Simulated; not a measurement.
A first try at a formation energy from the elements of BiPd3 and its elements, using the program, Python API.

`bipd3_bipd3.vasp`
```text
BiPd3
1.0
   0.00000000    3.26308638    3.26308638
   3.26308638    0.00000000    3.26308638
   3.26308638    3.26308638    0.00000000
Bi Pd
1 3
Direct
   0.50000000    0.50000000    0.50000000
   0.75000000    0.75000000    0.75000000
   0.25000000    0.25000000    0.25000000
   0.00000000    0.00000000    0.00000000
```

The script reads `bipd3_bi.xyz`:
```text
2
Lattice="2.2675 1.30914174 3.938 -2.2675 1.30914174 3.938 0.0 -2.61828347 3.938" Properties=species:S:1:pos:R:3 pbc="T T T"
Bi   -0.00000000    0.00000000    2.76447600
Bi    0.00000000    0.00000000    9.04952400
```

`bipd3_pd_cell.xyz`
```text
1
Lattice="0.0 1.9465 1.9465 1.9465 0.0 1.9465 1.9465 1.9465 0.0" Properties=species:S:1:pos:R:3 pbc="T T T"
Pd    0.00000000    0.00000000    0.00000000
```

The script, `formation.py`:
```python
"""Formation energy of BiPd3 from the elements, after relaxing atoms and volume at fixed cell shape."""

from collections import Counter
import warnings

import dft as az
from ase.io import read
import numpy as np


def solve(name, crystal):
    calc = (
        crystal.calculation()
        .functional("PBEsol")
        .basis(41 * az.Ry)
        .kpoints(1, 1, 1)  # sampling of the Brillouin zone
        .occupations("cold", width=0.05)  # the run then minimises F = E - TS
        .scf(max_iterations=75)
        .stress()
    )
    calc = calc.relax(force_tolerance=0.01, max_steps=30, fix_cell=["shape"])
    return calc.run(threads=1)


def counts(outcome):
    return Counter(site.symbol for site in outcome.lattice.sites)

def formation_energy(outcome, mu):
    n = counts(outcome)
    return (outcome.report["energy_sigma0_ev"] - sum(k * mu[element] for element, k in n.items())) / sum(n.values())


def volume_per_atom(outcome):
    return abs(np.linalg.det(outcome.lattice.cell_ang)) / len(outcome.lattice.sites)

warnings.simplefilter("ignore")

phases = {}
atoms = read("bipd3_bipd3.vasp", format="vasp")
bipd3 = az.Crystal.from_ase(atoms)
phases["BiPd3"] = bipd3
bi = az.Crystal.from_extxyz("bipd3_bi.xyz")
phases["Bi"] = bi
pd_cell = az.Crystal.from_extxyz("bipd3_pd_cell.xyz")
phases["Pd"] = pd_cell

done = {}
for name, crystal in phases.items():
    done[name] = solve(name, crystal)
    print(f"{name}: {done[name].report['energy_sigma0_ev']:.4f} eV, {len(done[name].lattice.sites)} atoms")

# chemical potentials of the elements at zero temperature
references = {"Bi": "Bi", "Pd": "Pd"}
mu = {element: done[name].report["energy_sigma0_ev"] / len(done[name].lattice.sites) for element, name in references.items()}

target = done["BiPd3"]
heat = formation_energy(target, mu)
n = counts(target)
print("cell content:", dict(n), " volume", round(volume_per_atom(target), 3), "A^3/atom")
print("formation energy", round(heat, 4), "eV/atom,", round(heat * sum(n.values()), 4), "eV per cell")
print("bound against the elements" if heat < 0 else "unbound against the elements")
```

```console
$ python formation.py
BiPd3: -32956.9179 eV, 4 atoms
Bi: -24479.3564 eV, 2 atoms
Pd: -6913.2958 eV, 1 atoms
cell content: {<Element.BI: 'Bi'>: 1, <Element.PD: 'Pd'>: 3}  volume 21.043 A^3/atom
formation energy 5.662 eV/atom, 22.6478 eV per cell
unbound against the elements
```

The script ran to its end, but the result can't be trusted. Why?

The fault: a single k-point is too coarse for this small cell. Mended:

```diff
--- before
+++ after
@@ -15,5 +15,5 @@
         .basis(41 * az.Ry)
-        .kpoints(1, 1, 1)  # sampling of the Brillouin zone
+        .scf(max_iterations=75)
+        .kpoints(spacing=0.14)  # sampling of the Brillouin zone
         .occupations("cold", width=0.05)  # the run then minimises F = E - TS
-        .scf(max_iterations=75)
         .stress()
```

With that change:

```console
$ python formation.py
BiPd3: -32962.8813 eV, 4 atoms
Bi: -24484.0040 eV, 2 atoms
Pd: -6906.6472 eV, 1 atoms
cell content: {<Element.BI: 'Bi'>: 1, <Element.PD: 'Pd'>: 3}  volume 16.935 A^3/atom
formation energy -0.2344 eV/atom, -0.9378 eV per cell
bound against the elements
```

Notes:
- Total energies depend on the potentials; only differences at equal settings carry meaning.
- Atoms and volume are relaxed with the cell's shape held, which in cells of lower than cubic symmetry can hide stresses and shift volumes.
- Spin-orbit coupling, which matters for elements this heavy, is left out.
- The cells come from databases of deposited and of computed structures, and not all need be stable phases.
- The compound is the structure given, not necessarily its lowest; energies are at zero temperature, with no correction for gases. A semilocal functional's error on such energies is often 0.05 to 0.1 eV an atom, and 0.1 to 0.3 eV against gases such as O2 or F2.
- The whole script took 3.1 min on 1 thread of Arm Neoverse V1, with other jobs on the host, peak memory 0.79 GiB.
